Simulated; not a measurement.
Input file:

```yaml
crystal:
  lattice:
    - [0.0, 4.348, 4.348]
    - [4.348, 0.0, 4.348]
    - [4.348, 4.348, 0.0]
  atoms:
    - { symbol: Si, position: [0.0, 0.0, 0.0] }
    - { symbol: C, position: [0.125, 0.125, 0.125] }
    - { symbol: Si, position: [0.0, 0.0, 0.5] }
    - { symbol: C, position: [0.125, 0.125, 0.625] }
    - { symbol: Si, position: [0.0, 0.5, 0.0] }
    - { symbol: C, position: [0.125, 0.625, 0.125] }
    - { symbol: Si, position: [0.0, 0.5, 0.5] }
    - { symbol: C, position: [0.125, 0.625, 0.625] }
    - { symbol: Si, position: [0.5, 0.0, 0.0] }
    - { symbol: C, position: [0.625, 0.125, 0.125] }
    - { symbol: Si, position: [0.5, 0.0, 0.5] }
    - { symbol: C, position: [0.625, 0.125, 0.625] }
    - { symbol: Si, position: [0.5, 0.5, 0.0] }
    - { symbol: C, position: [0.625, 0.625, 0.125] }
    - { symbol: Si, position: [0.5, 0.5, 0.5] }
    - { symbol: C, position: [0.625, 0.625, 0.625] }
    - { symbol: Ge, position: [0.3101535, 0.3170037, 0.0658831] }
basis:
  ecutwfc: 420.0
kpoints:
  mp_grid: { grid: [2, 2, 2] }
hamiltonian:
  xc: pbe
  pseudopotentials: { kind: paw, paw: { folder: soft_1 } }
scf:
  occupations: { method: gaussian, width: 0.05 }
  lower_state_search: "off"
relax:
  f_tol: 0.03
  max_steps: 60
  adjacent_minimum: "off"
```

Launched with:

```bash
$ dft run input.yaml --threads 1 --pin off --max-ram 3072MiB --backend cpu --events-out ev --progress --plain --runs-dir out
```

Hardware: 1 thread of Arm Neoverse V1, on a shared host.

Problem. Roughly how long does this run take, and how much memory?

Solution. 82 s, with a peak of 0.44 GiB, for 20 ionic steps.
